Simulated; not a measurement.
**Rb3Hg (Pm-3m): test of the smearing width from a Python script**

How much does the smearing width move the energy of Rb3Hg (Pm-3m)? Aim: a test of the smearing width, for Rb3Hg (Pm-3m), run from a script.

Computed with an electronic-structure code through its Python package. Level of theory: DFT r2SCAN+D3(BJ) with three-body term, plane waves, PAW.

### Step 1. The structure

It takes space group Pm-3m (No. 221, cubic). Conventional cell: a = 6.330 Å, b = 6.330 Å, c = 6.330 Å, α = 90.00°, β = 90.00°, γ = 90.00°. Around Rb (site symmetry 4/mmm) lie 8 Rb at 4.48 Å and 4 Hg at 4.48 Å. Hg (site symmetry m-3m) is surrounded by 12 Rb at 4.48 Å.

The script holds or builds the structure itself.

### Step 2. The code

rb3hg.py

```python
# -*- coding: utf-8 -*-
import warnings

import dft as az
from ase import Atoms
import matplotlib.pyplot as plt

warnings.simplefilter('ignore', az.DeckWarning)

atoms = Atoms(
    ['Rb', 'Rb', 'Rb', 'Hg'],
    scaled_positions=[
        (0.0, 0.5, 0.5),
        (0.5, 0.0, 0.5),
        (0.5, 0.5, 0.0),
        (0.0, 0.0, 0.0),
    ],
    cell=[
        (6.330224, 0.0, 0.0),
        (0.0, 6.330224, 0.0),
        (0.0, 0.0, 6.330224),
    ],
    pbc=True,
)
structure = az.Crystal.from_ase(atoms)

model = (
    structure.calculation()
    .functional(az.Functional.R2SCAN, dispersion='d3bjatm')
    .pseudopotentials('paw')
    .basis(380, density_ratio=4)
    .kpoints(4, 4, 4)
    .scf(max_iterations=80)
    .band_table()
)

rows = []
for value in [0.25, 0.15, 0.1, 0.05, 0.025]:
    report = model.occupations('gaussian', width=value).run(threads=1, pin='off').report
    rows.append((value, report['free_energy_ev'] / len(report['lattice']['sites']), report['n_iterations'], report['gap_by_band_count_ev'], report['n_kpoints']))

print('  width (eV)   F/atom (eV)    iterations  gap by band count (eV)      k-points')
for row in rows:
    print(f'{str(row[0]):>12s}  {row[1]:12.5f}  {row[2]:12d}  {row[3]:22.3f}  {row[4]:12d}')

for row in rows[:-1]:
    shift = 1000 * (row[1] - rows[-1][1])
    print(f'{row[0]}: {shift:+.2f} meV/atom' + ('  (within 2 meV)' if abs(shift) < 2 else ''))
plt.figure(figsize=(4.5, 3))
plt.plot([str(row[0]) for row in rows], [1000 * (row[1] - rows[-1][1]) for row in rows], 'o-')
plt.xlabel('width (eV)')
plt.ylabel('F - F(last) (meV/atom)')
plt.tight_layout()
plt.savefig('smear.png', dpi=100)
```

### Step 3. Running it

Run with:

```console
$ python rb3hg.py
```

Output:

```text
  width (eV)   F/atom (eV)    iterations  gap by band count (eV)      k-points
        0.25   -5915.51820             8                  -1.655            10
        0.15   -5915.50770             8                  -1.655            10
         0.1   -5915.50355             8                  -1.654            10
        0.05   -5915.49985             8                  -1.652            10
       0.025   -5915.49846             7                  -1.650            10
0.25: -19.74 meV/atom
0.15: -9.24 meV/atom
0.1: -5.09 meV/atom
0.05: -1.38 meV/atom  (within 2 meV)
```

It took 37 s on 1 thread, shared host.

Lines on the test bed's own set-up are left out of the output.

A comment line of the script is reworded here; the code is as run.

### Step 4. The runs side by side

The 5 runs, in the order started:

```
run  width (eV)  energy from run 5 (meV/atom)  the same at zero width (meV/atom)  SCF cycles  CPU time (s)
  1        0.25                        -19.74                              -5.18           8           6.9
  2        0.15                         -9.24                              -3.03           8           6.4
  3         0.1                         -5.09                              -1.65           8           6.2
  4        0.05                         -1.38                              -0.21           8           6.6
  5       0.025                          0.00                               0.00           7           7.3
```

Energies are free energies F = E - TS of the smeared occupations. 

### Step 5. Results

| quantity | value |
| --- | --- |
| runs compared | 5 |
| last run but one, from the last | -1.38 meV/atom |
| within 5 meV/atom of the last run from | 0.05 |

**Reading.** Runs 1, 2, 3, 4, 5: each has a cutoff under the recommended one, so what rests on them isn't a property of the system. Going from 0.025 to 0.25 eV changes F by -19.7 meV an atom. The cutoff lies under the one recommended for these potentials. For a metal this k-point mesh is coarse: on a finer one energies can move by several to tens of meV an atom and pressures by half a GPa or more, differences at one mesh by less. The free energy holds a sizeable smearing term, which stands for no physical temperature. The narrowest width needs the finest mesh, so the last row is no converged reference. The structure comes from a database of computed cells and needn't be a stable or known phase. Spin-orbit coupling is left out, though heavy elements are present.
